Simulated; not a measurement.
# Rb: single points about a listed cell

Aim: see how energy, forces, stress and gap of Rb answer to random distortions, further strains and shifts, swapped elements, other functionals. Nothing is relaxed unless a step says so.

Program: an electronic-structure code. Level of theory: DFT PBEsol, scalar-relativistic, plane waves, PAW. These are calculated values, not measurements.

## 1. Starting point

Symmetry: I4/mmm, No. 139, tetragonal system. The conventional cell has a = 5.909 Å, b = 5.909 Å, c = 5.462 Å, α = 90.00°, β = 90.00°, γ = 90.00°.

Coordinates:

```cif
data_structure
_symmetry_space_group_name_H-M 'I4/mmm'
_symmetry_Int_Tables_number 139
_cell_length_a 5.9090
_cell_length_b 5.9090
_cell_length_c 5.4617
_cell_angle_alpha 90.000
_cell_angle_beta 90.000
_cell_angle_gamma 90.000
_cell_volume 190.70
loop_
_atom_site_label
_atom_site_type_symbol
_atom_site_symmetry_multiplicity
_atom_site_Wyckoff_symbol
_atom_site_fract_x
_atom_site_fract_y
_atom_site_fract_z
_atom_site_occupancy
Rb1 Rb 2 a 0.00000 0.00000 0.00000 1
```

The structure comes from the Materials Project (structure only).

## 2. Another functional, on a distorted cell: LDA

What differs from the listed cell: strain xx, yy, zz, yz, xz, xy = -0.8, -0.8, +8.2, +0.0, +0.0, +0.0 %.

input.yaml reads:

```yaml
crystal:
  lattice:
    - [-2.9323234774, 2.9323234774, 2.9561126157]
    - [2.9323234774, -2.9323234774, 2.9561126157]
    - [2.9323234774, 2.9323234774, -2.9561126157]
  atoms:
    - { symbol: Rb, position: [0.0, 0.0, 0.0] }
basis:
  ecutwfc: 420
kpoints:
  mp_grid: { grid: [10, 10, 10] }
hamiltonian:
  xc: lda
scf:
  occupations: { method: gaussian, width: 0.1 }
output:
  forces: true
  stress: true
  eigenvalues: true
  populations: true
```

Started as:

```console
> dft run input.yaml --threads 1 --pin off --max-ram 1331MiB --backend cpu --events-out ev --progress --plain --runs-dir out
```

What it wrote, shortened:

```text
Warning: RAYON_NUM_THREADS=1 ignored (pool sized by the plan → 1); use --threads N
[...]
Pseudopotentials: kind: paw
Pseudopotential: Rb, paw, valence charge 9, recommended cutoff 420 eV (normal), Rb.paw
Functional definition: SPW92
[...]
Crystal: 1 atoms, lattice volume = 101.673 Å³
Basis set: ecut = 420 eV, 1985 PW (Γ)
Bands: 9, of which v1, the nominal top of the filled ones, is band 5 counted from 1 (4 counted from 0)
Symmetry: 16 space group operations
Space group: I4/mmm (ITA 139), of the structure as read, at distance tolerance 4.7e-5 Å
k-points: 102 of 1000
[...]
SCF iter   1: F=—  HF=-3170.701912 eV  |F-HF|=—  |Δ(HF+E_count)|=         —  Δρ=2.56e-3  dr2=2.91e-3  ethr=1.77e-3  ⟨swp⟩=7.6  Hψ=7731  notcnv=0
[...]
SCF iter   6: F=-3170.702302 eV  HF=-3170.702302 eV  |F-HF|=2.89e-8  |Δ(HF+E_count)|=   9.20e-8  Δρ=4.84e-6  dr2=7.20e-8  ethr=1.11e-9  ⟨swp⟩=5.1  Hψ=5350  notcnv=0
[...]
SCF converged after 6 iterations
Free energy (F): -3170.702302 eV
[...]
E sigma→0 (E₀):  -3170.699111 eV
Entropy (-TS):   -0.006382 eV (-6.382 meV/atom)
Fermi energy:    1.300755 eV
[...]
--- Forces (eV/Å), atoms counted from 1 ---
  atom   1  Rb     0.00000000     0.00000000    -0.00000000
[...]
--- Stress (GPa, compression-positive) ---
       -0.576369      -0.000000       0.000000
       -0.000000      -0.576369      -0.000000
        0.000000       0.000000      -0.568584
  P = ⅓ Tr σ = -0.5738 GPa (-5.738 kbar)
--- Band table (eV; the first three rows and the last of 102) ---
  k-point 0: bands = ["-27.6433", "-11.6843", "-11.6843", "-11.6843", "-0.5382", "4.7713", "4.7713", "4.8079", "5.6517"]
[...]
--- Löwdin populations: 1 site ---
  site symbol       q [e]
     0     Rb      8.9746
  spilling = 0.002824 (of n_electrons = 9.000000)
```

Run time: 7.1 s. Hardware: 1 thread of an Arm CPU, shared host; peak memory 0.35 GiB.

Per atom:

```tsv
atom	Löwdin electrons
Rb1	8.97
```

## 3. Functional and cell changed: LDA

Against the listed cell: strain xx, yy, zz, yz, xz, xy = -1.4, -1.4, -1.4, +0.0, +0.0, +0.0 %.

input.yaml reads:

```yaml
crystal:
  lattice:
    - [-2.9129123345, 2.9129123345, 2.6923948951]
    - [2.9129123345, -2.9129123345, 2.6923948951]
    - [2.9129123345, 2.9129123345, -2.6923948951]
  atoms:
    - { symbol: Rb, position: [0.0, 0.0, 0.0] }
basis:
  ecutwfc: 420
kpoints:
  mp_grid: { grid: [10, 10, 10] }
hamiltonian:
  xc: lda
scf:
  occupations: { method: gaussian, width: 0.1 }
output:
  forces: true
  stress: true
  eigenvalues: true
```

Started as:

```console
> dft run input.yaml --threads 1 --pin off --max-ram 1331MiB --backend cpu --events-out ev --progress --plain --runs-dir out
```

What it wrote, shortened:

```text
Warning: RAYON_NUM_THREADS=1 ignored (pool sized by the plan → 1); use --threads N
[...]
[... 3 set-up lines as earlier in the session ...]
[...]
Crystal: 1 atoms, lattice volume = 91.381 Å³
Basis set: ecut = 420 eV, 1801 PW (Γ)
Bands: 9, of which v1, the nominal top of the filled ones, is band 5 counted from 1 (4 counted from 0)
[... 1 set-up line as earlier in the session ...]
Space group: I4/mmm (ITA 139), of the structure as read, at distance tolerance 4.5e-5 Å
k-points: 102 of 1000
[...]
SCF iter   1: F=—  HF=-3170.735173 eV  |F-HF|=—  |Δ(HF+E_count)|=         —  Δρ=2.63e-3  dr2=2.64e-3  ethr=1.77e-3  ⟨swp⟩=7.2  Hψ=7669  notcnv=0
[...]
SCF iter   6: F=-3170.735370 eV  HF=-3170.735370 eV  |F-HF|=7.16e-9  |Δ(HF+E_count)|=   2.48e-8  Δρ=5.69e-6  dr2=7.38e-8  ethr=1.11e-9  ⟨swp⟩=5.5  Hψ=5379  notcnv=0
[...]
SCF converged after 6 iterations
Free energy (F): -3170.735370 eV
[...]
E sigma→0 (E₀):  -3170.732604 eV
Entropy (-TS):   -0.005532 eV (-5.532 meV/atom)
Fermi energy:    1.693844 eV
[...]
--- Forces (eV/Å), atoms counted from 1 ---
  atom   1  Rb     0.00000000     0.00000000     0.00000000
[...]
--- Stress (GPa, compression-positive) ---
       -0.421613      -0.000000       0.000000
       -0.000000      -0.421613       0.000000
        0.000000       0.000000      -0.421227
  P = ⅓ Tr σ = -0.4215 GPa (-4.215 kbar)
--- Band table (eV; the first three rows and the last of 102) ---
  k-point 0: bands = ["-27.1677", "-11.2014", "-11.2014", "-11.2004", "-0.2721", "5.0379", "5.4460", "5.4460", "5.9741"]
[...]
```

Wall time 5.4 s (1 thread of an Arm CPU, shared host); peak memory 0.35 GiB.

## 4. Another functional, on a distorted cell: r2SCAN

What differs from the listed cell: strain xx, yy, zz, yz, xz, xy = +4.6, +4.6, +4.6, +0.0, +0.0, +0.0 %.

input.yaml reads:

```yaml
crystal:
  lattice:
    - [-3.0911580351, 3.0911580351, 2.8571467858]
    - [3.0911580351, -3.0911580351, 2.8571467858]
    - [3.0911580351, 3.0911580351, -2.8571467858]
  atoms:
    - { symbol: Rb, position: [0.0, 0.0, 0.0] }
basis:
  ecutwfc: 500
kpoints:
  mp_grid: { grid: [10, 10, 10] }
hamiltonian:
  xc: r2scan
scf:
  occupations: { method: gaussian, width: 0.1 }
output:
  forces: true
  stress: true
  eigenvalues: true
```

Started as:

```console
> dft run input.yaml --threads 1 --pin off --max-ram 1331MiB --backend cpu --events-out ev --progress --plain --runs-dir out
```

What it wrote, shortened:

```text
Warning: RAYON_NUM_THREADS=1 ignored (pool sized by the plan → 1); use --threads N
[...]
[... 1 set-up line as earlier in the session ...]
Pseudopotential: Rb, paw, valence charge 9, recommended cutoff 500 eV (meta_gga), Rb.paw
Functional definition: r2SCAN
[...]
Crystal: 1 atoms, lattice volume = 109.203 Å³
Basis set: ecut = 500 eV, 2843 PW (Γ), exchange–correlation on 160×160×160 points (64 copies of the dense FFT grid, shifted against one another)
Bands: 9, of which v1, the nominal top of the filled ones, is band 5 counted from 1 (4 counted from 0)
[... 1 set-up line as earlier in the session ...]
Space group: I4/mmm (ITA 139), of the structure as read, at distance tolerance 4.8e-5 Å
k-points: 102 of 1000
[...]
SCF iter   1: F=—  HF=-3277.975613 eV  |F-HF|=—  |Δ(HF+E_count)|=         —  Δρ=2.16e-3  dr2=2.01e-3  dr2_τ=5.41e-4  ethr=1.77e-3  ⟨swp⟩=7.8  Hψ=7959  notcnv=0
[...]
SCF iter   7: F=-3277.982772 eV  HF=-3277.982772 eV  |F-HF|=5.75e-9  |Δ(HF+E_count)|=   1.47e-7  Δρ=5.28e-6  dr2=1.43e-8  dr2_τ=7.02e-9  ethr=1.11e-9  ⟨swp⟩=8.0  Hψ=5650  notcnv=0
[...]
SCF converged after 7 iterations
Free energy (F): -3277.982772 eV
[...]
E sigma→0 (E₀):  -3277.980269 eV
Entropy (-TS):   -0.005006 eV (-5.006 meV/atom)
Fermi energy:    1.297682 eV
[...]
--- Forces (eV/Å), atoms counted from 1 ---
  atom   1  Rb    -0.00000000     0.00000000     0.00000000
[...]
--- Stress (GPa, compression-positive) ---
       -0.292960       0.000000       0.000000
        0.000000      -0.292960      -0.000000
        0.000000      -0.000000      -0.269375
  P = ⅓ Tr σ = -0.2851 GPa (-2.851 kbar)
--- Band table (eV; the first three rows and the last of 102) ---
  k-point 0: bands = ["-28.9232", "-12.4088", "-12.4087", "-12.4087", "-0.5608", "4.9781", "5.3874", "5.3874", "5.8336"]
[...]
```

Run time: 15 s. Hardware: 1 thread of an Arm CPU, shared host; peak memory 0.67 GiB.

## 5. Random moves and strain, cell strained

Against the listed cell: strain xx, yy, zz, yz, xz, xy = +2.6, +3.7, +4.6, +0.8, +0.5, -0.3 %.

input.yaml reads:

```yaml
crystal:
  lattice:
    - [-3.0287803721, 3.0932309969, 2.8648727815]
    - [3.0545595507, -3.0515036824, 2.8476184322]
    - [3.0099305864, 3.0326538967, -2.8197278403]
  atoms:
    - { symbol: Rb, position: [0.0, 0.0, 0.0] }
basis:
  ecutwfc: 420
kpoints:
  mp_grid: { grid: [10, 10, 8] }
hamiltonian:
  xc: pbesol
scf:
  occupations: { method: gaussian, width: 0.1 }
output:
  forces: true
  stress: true
  eigenvalues: true
```

Started as:

```console
> dft run input.yaml --threads 1 --pin off --max-ram 1331MiB --backend cpu --events-out ev --progress --plain --runs-dir out
```

What it wrote, shortened:

```text
Warning: RAYON_NUM_THREADS=1 ignored (pool sized by the plan → 1); use --threads N
[...]
[... 2 set-up lines as earlier in the session ...]
Functional definition: PBEsol
[...]
Crystal: 1 atoms, lattice volume = 106.102 Å³
Basis set: ecut = 420 eV, 2077 PW (Γ), exchange–correlation on 72×72×72 points (8 copies of the dense FFT grid, shifted against one another)
Bands: 9, of which v1, the nominal top of the filled ones, is band 5 counted from 1 (4 counted from 0)
Symmetry: 2 space group operations
Space group: P-1 (ITA 2), of the structure as read, at distance tolerance 4.7e-5 Å
k-points: 404 of 800
[...]
SCF iter   1: F=—  HF=-3216.962423 eV  |F-HF|=—  |Δ(HF+E_count)|=         —  Δρ=6.28e-4  dr2=2.26e-4  ethr=1.77e-3  ⟨swp⟩=8.1  Hψ=31293  notcnv=0
[...]
SCF iter   6: F=-3216.963269 eV  HF=-3216.963269 eV  |F-HF|=4.28e-9  |Δ(HF+E_count)|=   6.52e-8  Δρ=2.58e-6  dr2=1.70e-8  ethr=1.11e-9  ⟨swp⟩=6.7  Hψ=19650  notcnv=0
[...]
SCF converged after 6 iterations
Free energy (F): -3216.963269 eV
[...]
E sigma→0 (E₀):  -3216.960867 eV
Entropy (-TS):   -0.004804 eV (-4.804 meV/atom)
Fermi energy:    1.303719 eV
[...]
--- Forces (eV/Å), atoms counted from 1 ---
  atom   1  Rb     0.00000000     0.00000000     0.00000000
[...]
--- Stress (GPa, compression-positive) ---
       -0.403618       0.003760      -0.021457
        0.003760      -0.410039      -0.029825
       -0.021457      -0.029825      -0.414943
  P = ⅓ Tr σ = -0.4095 GPa (-4.095 kbar)
--- Band table (eV; the first three rows and the last of 404) ---
  k-point 0: bands = ["-27.6613", "-11.7162", "-11.7160", "-11.7151", "-0.4792", "4.6348", "4.9191", "4.9704", "5.4674"]
[...]
```

Run time: 21 s. Hardware: 1 thread of an Arm CPU, shared host; peak memory 0.63 GiB.

## 6. A distortion of lower symmetry

Against the listed cell: strain xx, yy, zz, yz, xz, xy = -3.0, -3.0, -3.0, +0.8, -0.8, +1.0 %.

input.yaml reads:

```yaml
crystal:
  lattice:
    - [-2.8598000622, 2.8598000622, 2.6974404657]
    - [2.813867246, -2.813867246, 2.5980506867]
    - [2.9188902994, 2.8729574832, -2.6477455762]
  atoms:
    - { symbol: Rb, position: [0.0, 0.0, 0.0] }
basis:
  ecutwfc: 420
kpoints:
  mp_grid: { grid: [10, 10, 10] }
hamiltonian:
  xc: pbesol
scf:
  occupations: { method: gaussian, width: 0.1 }
output:
  forces: true
  stress: true
  eigenvalues: true
```

Started as:

```console
> dft run input.yaml --threads 1 --pin off --max-ram 1331MiB --backend cpu --events-out ev --progress --plain --runs-dir out
```

What it wrote, shortened:

```text
Warning: RAYON_NUM_THREADS=1 ignored (pool sized by the plan → 1); use --threads N
[...]
[... 3 set-up lines as earlier in the session ...]
[...]
Crystal: 1 atoms, lattice volume = 86.994 Å³
Basis set: ecut = 420 eV, 1679 PW (Γ), exchange–correlation on 72×64×72 points (8 copies of the dense FFT grid, shifted against one another)
Bands: 9, of which v1, the nominal top of the filled ones, is band 5 counted from 1 (4 counted from 0)
Symmetry: 4 space group operations
Space group: C2/m (ITA 12), of the structure as read, at distance tolerance 4.4e-5 Å
k-points: 282 of 1000
[...]
SCF iter   1: F=—  HF=-3216.991004 eV  |F-HF|=—  |Δ(HF+E_count)|=         —  Δρ=6.29e-4  dr2=1.53e-4  ethr=1.77e-3  ⟨swp⟩=7.3  Hψ=21449  notcnv=0
[...]
SCF iter   6: F=-3216.991711 eV  HF=-3216.991711 eV  |F-HF|=5.96e-10  |Δ(HF+E_count)|=   4.04e-8  Δρ=1.74e-6  dr2=3.44e-9  ethr=1.09e-9  ⟨swp⟩=4.2  Hψ=11625  notcnv=0
[...]
SCF converged after 6 iterations
Free energy (F): -3216.991711 eV
[...]
E sigma→0 (E₀):  -3216.989095 eV
Entropy (-TS):   -0.005232 eV (-5.232 meV/atom)
Fermi energy:    2.054520 eV
[...]
--- Forces (eV/Å), atoms counted from 1 ---
  atom   1  Rb     0.00000000     0.00000000    -0.00000000
[...]
--- Stress (GPa, compression-positive) ---
       -0.022357      -0.036543       0.030293
       -0.036543      -0.022357      -0.030293
        0.030293      -0.030293       0.002372
  P = ⅓ Tr σ = -0.0141 GPa (-0.141 kbar)
--- Band table (eV; the first three rows and the last of 282) ---
  k-point 0: bands = ["-26.7677", "-10.8093", "-10.8080", "-10.8047", "0.0285", "5.5027", "5.9013", "5.9932", "6.4836"]
[...]
```

Run time: 14 s. Hardware: 1 thread of an Arm CPU, shared host; peak memory 0.49 GiB.

(Part 1 of 2 ends here.)
